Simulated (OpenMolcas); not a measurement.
# Nb²⁺ among point charges: CASSCF and CASPT2 levels and susceptibility, part 2 of 2

How does a field of 4 point charges split the states of Nb²⁺, and what χT follows?

OpenMolcas 26.06; ANO-RCC-VDZP, DKH2, active space 3 electrons in 5 orbitals (4d), orbitals: per spin and parity. Surroundings: 4 point charges of -0.8 e arranged as a tetrahedron (Td), 1.89 Å from the ion.

### Step 5. RASSI: spin-orbit coupling between the states

a.inp reads:

```
&RASSI
NrOfJobIphs=2 10 40
1 2 3 4 5 6 7 8 9 10
1 2 3 4 5 6 7 8 9 10 11 12 13 14 15 16 17 18 19 20 21 22 23 24 25 26 27
28 29 30 31 32 33 34 35 36 37 38 39 40
IphNames
JOB001
JOB002
EJob
SpinOrbit
DIPRint=1.0
SOCoupling=1000.0
Subsets=2
Property=9
'ANGMOM' 1 'ANGMOM' 2 'ANGMOM' 3 'MLTPL  1' 1 'MLTPL  1' 2 'MLTPL  1' 3
'AMFI' 1 'AMFI' 2 'AMFI' 3
SOProperty=3
'ANGMOM' 1 'ANGMOM' 2 'ANGMOM' 3
```

Output:

```text
SPIN-FREE ENERGIES:
  (Shifted by EMIN (a.u.) =      -3817.9294355508)

 SF State       Relative EMIN(au)   Rel lowest level(eV)    D:o, cm**(-1)      L_eff

     1             0.0000000000        0.0000000000              0.0000         2.9
     2             0.0000000000        0.0000000000              0.0000         2.9
     3             0.0000000000        0.0000000000              0.0000         2.9
     4             0.0137504027        0.3741675193           3017.8646         2.9
     5             0.0137504027        0.3741675193           3017.8646         2.9
     6             0.0137504027        0.3741675193           3017.8646         2.9
     7             0.0288019105        0.7837399125           6321.2887         2.9
    11             0.0393280746        1.0701714273           8631.5147         3.9
    12             0.0393280746        1.0701714273           8631.5147         3.9
    13             0.0509669093        1.3868802541          11185.9436         4.2
    14             0.0509669093        1.3868802541          11185.9436         4.2
    15             0.0509669093        1.3868802541          11185.9436         4.2
    16             0.0527504323        1.4354123885          11577.3817         3.8
    17             0.0527504323        1.4354123885          11577.3817         3.8
    18             0.0527504323        1.4354123885          11577.3817         3.8
    10             0.0548252687        1.4918715622          12032.7556         1.0
     8             0.0548252687        1.4918715622          12032.7556         1.0
     9             0.0548252687        1.4918715622          12032.7556         1.0
    19             0.0584031854        1.5892316361          12818.0176         3.8
    20             0.0659217191        1.7938213618          14468.1450         2.8
    21             0.0659217191        1.7938213618          14468.1450         2.8
    22             0.0659217191        1.7938213618          14468.1450         2.8
    23             0.0720286504        1.9599994260          15808.4615         4.3
    24             0.0720286504        1.9599994260          15808.4615         4.3
    25             0.0720286504        1.9599994260          15808.4615         4.3
    26             0.0750422071        2.0420024816          16469.8607         4.3
    27             0.0750422071        2.0420024816          16469.8607         4.3
    28             0.0750422071        2.0420024816          16469.8607         4.3
    29             0.0756134071        2.0575456271          16595.2247         4.0
    30             0.0756134071        2.0575456271          16595.2247         4.0
    31             0.0834317785        2.2702943493          18311.1588         4.1
    32             0.0834317785        2.2702943493          18311.1588         4.1
    33             0.0834317785        2.2702943493          18311.1588         4.1
    34             0.0875979543        2.3836617689          19225.5287         2.9
    35             0.0875979543        2.3836617689          19225.5287         2.9
    36             0.0875979543        2.3836617689          19225.5287         2.9
    37             0.0898533417        2.4450339877          19720.5291         3.2
    38             0.0898533417        2.4450339877          19720.5291         3.2
    39             0.1147780742        3.1232705089          25190.8755         2.8
    40             0.1157066819        3.1485392111          25394.6813         2.9
Eigenvalues of complex Hamiltonian:
   -----------------------------------
  (Shifted by EMIN (a.u.) =      -3817.9294355508)

 SO State       Relative EMIN(au)   Rel lowest level(eV)    D:o, cm**(-1)     J-value

     1            -0.0025610528        0.0000000000              0.0000         1.7
     2            -0.0025610528        0.0000000000              0.0000         1.8
     3            -0.0025610528        0.0000000000              0.0000         1.9
     4            -0.0025610528        0.0000000000              0.0000         1.9
     5            -0.0018424521        0.0195541216            157.7146         2.1
     6            -0.0018424521        0.0195541216            157.7146         2.1
     7             0.0005474335        0.0845862232            682.2339         2.8
     8             0.0005474335        0.0845862232            682.2339         2.7
     9             0.0005474335        0.0845862232            682.2339         2.8
    10             0.0005474335        0.0845862232            682.2339         2.8
    11             0.0023642183        0.1340234560           1080.9721         3.3
    12             0.0023642183        0.1340234560           1080.9721         3.3
    13             0.0128484354        0.4193135369           3381.9918         2.5
    14             0.0128484354        0.4193135369           3381.9918         2.5
    15             0.0128534056        0.4194487815           3383.0826         2.5
    16             0.0128534056        0.4194487815           3383.0826         2.5
    17             0.0128534056        0.4194487815           3383.0826         2.6
    18             0.0128534056        0.4194487815           3383.0826         2.5
    19             0.0142688225        0.4579642383           3693.7307         2.9
    20             0.0142688225        0.4579642383           3693.7307         2.9
    21             0.0147035555        0.4697939250           3789.1435         3.4
    22             0.0147035555        0.4697939250           3789.1435         3.4
    23             0.0147035555        0.4697939249           3789.1435         2.8
    24             0.0147035555        0.4697939249           3789.1435         2.8
    25             0.0291051123        0.8616802510           6949.9199         2.7
    26             0.0291051123        0.8616802510           6949.9199         3.2
    27             0.0291051123        0.8616802510           6949.9199         3.2
    28             0.0291051123        0.8616802510           6949.9199         2.7
    29             0.0389739248        1.1302243181           9115.8739         2.7
    30             0.0389739248        1.1302243181           9115.8739         2.7
    31             0.0389739248        1.1302243181           9115.8739         3.4
    32             0.0389739248        1.1302243181           9115.8739         3.4
    33             0.0497220684        1.4226962050          11474.8188         3.3
    34             0.0497220684        1.4226962050          11474.8188         3.3
    35             0.0506490301        1.4479201186          11678.2633         3.0
    36             0.0506490301        1.4479201186          11678.2633         3.0
    37             0.0506490301        1.4479201186          11678.2633         3.6
    38             0.0506490301        1.4479201186          11678.2633         3.6
    39             0.0512819788        1.4651435308          11817.1795         2.7
    40             0.0512819788        1.4651435308          11817.1795         2.7
    41             0.0524578052        1.4971393968          12075.2436         0.6
Weights of the five most important spin-orbit-free states for each spin-orbit state.

 SO State  Total energy (au)           Spin-free states, spin, and weights
 -------------------------------------------------------------------------------------------------------
    1        -0.002561       3 1.5  0.4607    2 1.5  0.2962    1 1.5  0.1989    6 1.5  0.0160    4 1.5  0.0151
    2        -0.002561       3 1.5  0.4123    1 1.5  0.3315    2 1.5  0.2120    6 1.5  0.0198    4 1.5  0.0122
    3        -0.002561       2 1.5  0.4340    1 1.5  0.3111    3 1.5  0.2106    5 1.5  0.0170    4 1.5  0.0137
    4        -0.002561       1 1.5  0.4329    2 1.5  0.3321    3 1.5  0.1908    5 1.5  0.0208    4 1.5  0.0099
    5        -0.001842       1 1.5  0.3302    2 1.5  0.3302    3 1.5  0.3302    6 1.5  0.0027    5 1.5  0.0027
    6        -0.001842       1 1.5  0.3302    2 1.5  0.3302    3 1.5  0.3302    5 1.5  0.0027    6 1.5  0.0027
    7         0.000547       1 1.5  0.4097    3 1.5  0.3665    2 1.5  0.1946    6 1.5  0.0094    5 1.5  0.0087
    8         0.000547       2 1.5  0.4869    3 1.5  0.2887    1 1.5  0.1951    4 1.5  0.0092    5 1.5  0.0090
    9         0.000547       3 1.5  0.5406    1 1.5  0.3566    2 1.5  0.0735    6 1.5  0.0092    5 1.5  0.0088
   10         0.000547       2 1.5  0.5393    1 1.5  0.3329    3 1.5  0.0985    5 1.5  0.0093    4 1.5  0.0091
   11         0.002364       1 1.5  0.3285    2 1.5  0.3285    3 1.5  0.3285    4 1.5  0.0036    5 1.5  0.0036
   12         0.002364       1 1.5  0.3285    3 1.5  0.3285    2 1.5  0.3285    5 1.5  0.0036    4 1.5  0.0036
```

Time for these steps: 12 s (1 thread of Arm Neoverse V1, shared host).

States without spin-orbit coupling:

| state | degeneracy | E (cm-1) | free-ion L (%) |
| --- | --- | --- | --- |
| 4T1 | 3 | 0 | F (99) |
| 4T2 | 3 | 3018 | F (100) |
| 4A2 | 1 | 6321 | F (100) |
| 2E | 2 | 8632 | G (51) |
| 2T1 | 3 | 11186 | G (63) |
| 2T2 | 3 | 11577 | G (84) |
| 4T1 | 3 | 12033 | P (99) |
| 2A1 | 1 | 12818 | G (100) |
| 2T1 | 3 | 14468 | P (64) |
| 2T2 | 3 | 15808 | H (68) |
| 2T1 | 3 | 16470 | H (67) |
| 2E | 2 | 16595 | H (60) |
| 2T1 | 3 | 18311 | H (63) |
| 2T2 | 3 | 19226 | D (72) |
| 2E | 2 | 19721 | D (46) |
| 2A2 | 1 | 25191 | F (100) |
| 2T1 | 3 | 25395 | F (94) |
| 2T2 | 3 | 25397 | F (96) |
| 2T2 | 3 | 39213 | D (97) |
| 2E | 2 | 39306 | D (99) |

With spin-orbit coupling:

```tsv
E (cm-1)	Degeneracy	Label	2S+1	g
0.0	4	Γ8	4	
157.7	2	Γ7	4	1.43 1.43 1.43
682.2	4	Γ8	4	
1081	2	Γ6	4	3.73 3.73 3.73
3382	2	Γ7	4	3.38 3.38 3.38
3383	4	Γ8	4	
3694	2	Γ6	4	1.79 1.79 1.79
3789	4	Γ8	4	
6950	4	Γ8	4	
9116	4	Γ8	2	
11475	2	Γ6	2	0.48 0.48 0.48
11678	4	Γ8	2	
11817	2	Γ7	2	1.91 1.91 1.91
12075	2	Γ6	4	2.57 2.57 2.57
12153	4	Γ8	4	
12487	4	Γ8	2	
12803	2	Γ7	4	2.55 2.55 2.55
12831	4	Γ8	4	
13282	2	Γ6	2	1.93 1.93 1.93
14952	2	Γ6	2	0.88 0.88 0.88
15193	4	Γ8	2	
16451	4	Γ8	2	
16587	2	Γ7	2	2.96 2.96 2.96
16865	4	Γ8	2
```

Principal g values are given for doublets only; a zero marks a field direction without first-order Zeeman splitting.

Powder χT (cm³ K/mol): 0.21 at 2 K, 0.22 at 5 K, 0.23 at 10 K, 0.25 at 20 K, 0.31 at 50 K, 0.42 at 100 K, 0.52 at 150 K, 0.62 at 200 K, 0.72 at 250 K, 0.81 at 300 K.

A ligand-field fit to the states below 45000 cm-1 gives 10Dq = -3649 cm-1, B = 618 cm-1 and C = 2667 cm-1 (C/B = 4.31), with a deviation of 318 cm-1.

Orbitals of the lowest block (energies include the constant potential of the surroundings):

| shell | space | energy (hartree) | mean occupation | ⟨r²⟩ (bohr²) |
| --- | --- | --- | --- | --- |
| 1s | inactive | -701.0398 | 2.000 | 0.00172 |
| 2s | inactive | -100.6154 | 2.000 | 0.0292 |
| 2p | inactive | -89.6316 | 6.000 | 0.0231 |
| 3s | inactive | -17.8020 | 2.000 | 0.222 |
| 3p | inactive | -14.1015 | 6.000 | 0.229 |
| 3d | inactive | -8.0342 | 10.000 | 0.224 |
| 4s | inactive | -2.4650 | 2.000 | 1.53 |
| 4p | inactive | -1.3827 | 6.000 | 1.92 |
| 4d | RAS2 |  | 3.000 | 4.82 |

### Step 6. CASPT2: IPEA 0.25, imaginary shift 0.1 (closed shells correlated: 4s 4p)

a.inp reads:

```
>>> COPY JOB001 $Project.JobIph
&CASPT2
Multistate=10 1 2 3 4 5 6 7 8 9 10
NoMult
Frozen=14
IPEA=0.25
Imaginary=0.1
MaxIter=60
WThr=0.0 0.3 0.05
PrWF=0.5
NoMix
>>> COPY JOB002 $Project.JobIph
&CASPT2
Multistate=40 1 2 3 4 5 6 7 8 9 10 11 12 13 14 15 16 17 18 19 20 21 22
23 24 25 26 27 28 29 30 31 32 33 34 35 36 37 38 39 40
NoMult
Frozen=14
IPEA=0.25
Imaginary=0.1
MaxIter=60
WThr=0.0 0.3 0.05
PrWF=0.5
NoMix
```

Output:

```text
Orbital specifications:
      -----------------------

      Symmetry species                           1
                                                 a
      Frozen orbitals                           14
      Inactive orbitals                          4
      Active orbitals                            5
      Secondary orbitals                        20
      Deleted orbitals                           0
      Number of basis functions                 43
Type of calculation                        SS-CASPT2
      Fock operator                              state-specific
      IPEA shift                                 0.25
      Real shift                                 0.00
      Imaginary shift                            0.10
      The input orbitals will be transformed to quasi-canonical
Reference energy:       -3817.9294355508
      E2 (Non-variational):      -0.1962814503
      Shift correction:          -0.0002053552
      E2 (Variational):          -0.1964868055
      Total energy:           -3818.1259223563
      Residual norm:              0.0000003957
      Reference weight:           0.94811
      Contributions to the CASPT2 correlation energy
      Active & Virtual Only:         -0.0158024769
      One Inactive Excited:          -0.0836275085
      Two Inactive Excited:          -0.0968514649
Reference energy:       -3817.9294355508
      E2 (Non-variational):      -0.1969801139
      Shift correction:          -0.0002224241
      E2 (Variational):          -0.1972025380
      Total energy:           -3818.1266380888
      Residual norm:              0.0000006427
      Reference weight:           0.94724
      Contributions to the CASPT2 correlation energy
      Active & Virtual Only:         -0.0162395842
      One Inactive Excited:          -0.0837963794
      Two Inactive Excited:          -0.0969441503
::    CASPT2 Root  1     Total energy:  -3818.12592236
::    CASPT2 Root  2     Total energy:  -3818.12663809
::    CASPT2 Root  3     Total energy:  -3818.12619127
::    CASPT2 Root  4     Total energy:  -3818.11507526
::    CASPT2 Root  5     Total energy:  -3818.11441621
::    CASPT2 Root  6     Total energy:  -3818.11411973
::    CASPT2 Root  7     Total energy:  -3818.09624582
::    CASPT2 Root  8     Total energy:  -3818.08007926
::    CASPT2 Root  9     Total energy:  -3818.07956339
::    CASPT2 Root 10     Total energy:  -3818.08011814
Orbital specifications:
      -----------------------

      Symmetry species                           1
                                                 a
      Frozen orbitals                           14
      Inactive orbitals                          4
      Active orbitals                            5
      Secondary orbitals                        20
      Deleted orbitals                           0
      Number of basis functions                 43
Type of calculation                        SS-CASPT2
      Fock operator                              state-specific
      IPEA shift                                 0.25
      Real shift                                 0.00
      Imaginary shift                            0.10
      The input orbitals will be transformed to quasi-canonical
Reference energy:       -3817.8901074762
      E2 (Non-variational):      -0.1998460048
      Shift correction:          -0.0002017760
      E2 (Variational):          -0.2000477808
      Total energy:           -3818.0901552570
      Residual norm:              0.0000004142
      Reference weight:           0.94755
      Contributions to the CASPT2 correlation energy
      Active & Virtual Only:         -0.0189666711
      One Inactive Excited:          -0.0830801242
      Two Inactive Excited:          -0.0977992094
Reference energy:       -3817.8901074762
      E2 (Non-variational):      -0.2000109911
      Shift correction:          -0.0002451086
      E2 (Variational):          -0.2002560997
      Total energy:           -3818.0903635759
      Residual norm:              0.0000003990
      Reference weight:           0.94686
      Contributions to the CASPT2 correlation energy
      Active & Virtual Only:         -0.0191364916
      One Inactive Excited:          -0.0830750154
      Two Inactive Excited:          -0.0977994842
::    CASPT2 Root  1     Total energy:  -3818.09015526
::    CASPT2 Root  2     Total energy:  -3818.09036358
::    CASPT2 Root  3     Total energy:  -3818.08307792
::    CASPT2 Root  4     Total energy:  -3818.08285259
::    CASPT2 Root  5     Total energy:  -3818.08307028
::    CASPT2 Root  6     Total energy:  -3818.08241610
::    CASPT2 Root  7     Total energy:  -3818.08335250
::    CASPT2 Root  8     Total energy:  -3818.08372366
::    CASPT2 Root  9     Total energy:  -3818.07759939
::    CASPT2 Root 10     Total energy:  -3818.07577437
::    CASPT2 Root 11     Total energy:  -3818.07687594
::    CASPT2 Root 12     Total energy:  -3818.07675738
::    CASPT2 Root 13     Total energy:  -3818.06527836
::    CASPT2 Root 14     Total energy:  -3818.06548335
::    CASPT2 Root 15     Total energy:  -3818.06536116
::    CASPT2 Root 16     Total energy:  -3818.06312984
::    CASPT2 Root 17     Total energy:  -3818.06244135
::    CASPT2 Root 18     Total energy:  -3818.06215814
::    CASPT2 Root 19     Total energy:  -3818.06148428
::    CASPT2 Root 20     Total energy:  -3818.06162518
::    CASPT2 Root 21     Total energy:  -3818.05226847
::    CASPT2 Root 22     Total energy:  -3818.05225479
::    CASPT2 Root 23     Total energy:  -3818.05236033
::    CASPT2 Root 24     Total energy:  -3818.05655573
::    CASPT2 Root 25     Total energy:  -3818.05659908
::    CASPT2 Root 26     Total energy:  -3818.05655618
::    CASPT2 Root 27     Total energy:  -3818.05173681
::    CASPT2 Root 28     Total energy:  -3818.05208600
::    CASPT2 Root 29     Total energy:  -3818.03050178
::    CASPT2 Root 30     Total energy:  -3818.03043562
```

This run: 5.4 s of run time, 1 thread of Arm Neoverse V1, shared host.

SS-CASPT2: lowest energy less the reference's lowest, -0.1968 hartree; reference weights 0.921 to 0.949.

States without spin-orbit coupling:

| state | degeneracy | E (cm-1) | free-ion L (%) |
| --- | --- | --- | --- |
| 4T1 | 3 | 0 | F (99) |
| 4T2 | 3 | 2571 | F (100) |
| 4A2 | 1 | 6585 | F (100) |
| 2E | 2 | 7899 | G (51) |
| 2T2 | 3 | 9456 | G (84) |
| 2T1 | 3 | 9492 | G (63) |
| 4T1 | 3 | 10168 | P (99) |
| 2A1 | 1 | 10678 | G (100) |
| 2T1 | 3 | 10926 | P (64) |
| 2T2 | 3 | 13361 | H (68) |
| 2T1 | 3 | 13975 | H (67) |
| 2E | 2 | 14199 | H (60) |
| 2T2 | 3 | 15293 | D (72) |
| 2T1 | 3 | 16231 | H (63) |
| 2E | 2 | 16316 | D (46) |
| 2T2 | 3 | 20727 | F (96) |
| 2A2 | 1 | 21014 | F (100) |
| 2T1 | 3 | 21085 | F (94) |
| 2E | 2 | 32065 | D (99) |
| 2T2 | 3 | 32119 | D (97) |

With spin-orbit coupling:

| E (cm-1) | Degeneracy | Label | 2S+1 | g |
| --- | --- | --- | --- | --- |
| 0 | 4 | Γ8 | 4 |  |
| 180 | 2 | Γ7 | 4 | 1.48 1.48 1.48 |
| 690 | 4 | Γ8 | 4 |  |
| 1100 | 2 | Γ6 | 4 | 3.62 3.62 3.62 |
| 2960 | 2 | Γ7 | 4 | 3.42 3.42 3.42 |
| 2980 | 4 | Γ8 | 4 |  |
| 3280 | 2 | Γ6 | 4 | 1.68 1.68 1.68 |
| 3380 | 4 | Γ8 | 4 |  |
| 7180 | 4 | Γ8 | 4 |  |
| 8320 | 4 | Γ8 | 2 |  |
| 9730 | 2 | Γ7 | 2 | 1.95 1.95 1.95 |
| 9770 | 2 | Γ6 | 2 | 0.12 0.12 0.12 |
| 9930 | 4 | Γ8 | 2 |  |
| 10110 | 4 | Γ8 | 4 |  |
| 10120 | 2 | Γ6 | 4 | 1.75 1.75 1.75 |
| 10550 | 4 | Γ8 | 2 |  |
| 10960 | 2 | Γ7 | 4 | 2.57 2.57 2.57 |
| 10980 | 4 | Γ8 | 4 |  |
| 11050 | 2 | Γ6 | 2 | 1.74 1.74 1.74 |
| 11730 | 2 | Γ6 | 2 | 1.32 1.32 1.32 |
| 12000 | 4 | Γ8 | 2 |  |
| 14000 | 4 | Γ8 | 2 |  |
| 14170 | 2 | Γ7 | 2 | 2.98 2.98 2.98 |
| 14400 | 4 | Γ8 | 2 |  |

Powder χT (cm³ K/mol): 0.20 at 2 K, 0.21 at 5 K, 0.21 at 10 K, 0.23 at 20 K, 0.29 at 50 K, 0.39 at 100 K, 0.49 at 150 K, 0.59 at 200 K, 0.68 at 250 K, 0.78 at 300 K.

A ligand-field fit to the states below 45000 cm-1 gives 10Dq = -3196 cm-1, B = 495 cm-1 and C = 2180 cm-1 (C/B = 4.40), with a deviation of 391 cm-1.

### Step 7. The methods side by side

A. CASSCF
B. SS-CASPT2, IPEA 0.25, imaginary shift 0.1 (closed shells correlated: 4s 4p)

| method | ground state | first state of that spin (cm-1) | first gap with spin-orbit (cm-1) | χT at 300 K |
| --- | --- | --- | --- | --- |
| A | 4T1 | 4T2 3018 | 157.7 | 0.81 |
| B | 4T1 | 4T2 2571 | 178.0 | 0.78 |

### Step 8. What came out

The summary covers parts 1 to 2.

| quantity | value |
| --- | --- |
| method | SS-CASPT2, IPEA 0.25, imaginary shift 0.1 (closed shells correlated: 4s 4p) |
| spin-free ground state | 4T1, 3-fold in its orbital part |
| first state of the same spin within the active space | 4T2 at 2570 cm⁻¹ |
| lowest level | 4-fold Γ8 |
| next level | 178.0 cm⁻¹ |
| χT at 300 K | 0.78 cm³ K/mol |
| effective moment at 300 K | 2.50 μB |

Cost by method:

| method | time of its own steps | time with the reference |
| --- | --- | --- |
| A. CASSCF | 12 s | 12 s |
| B. SS-CASPT2, IPEA 0.25, imaginary shift 0.1, +4s 4p | 5.4 s | 17 s |

Times are of one thread on a shared host.

**Reading.** The spin-free ground state (4T1) comes to 99 % from free-ion F terms and keeps the highest spin of the shell. χT at 300 K is 0.78, against 1.88 cm³ K/mol for the spin alone, so spin-orbit coupling lowers it. A ligand-field fit to the states below 45000 cm-1 gives 10Dq = -3196 cm-1, B = 495 cm-1 and C = 2180 cm-1 (C/B = 4.40), with a deviation of 391 cm-1. CASPT2 does not keep the components of a term degenerate, and the means are used. The field of point charges can differ much from that of real complexes. Point charges carry no covalency, so the field is a model and not that of real ligands.
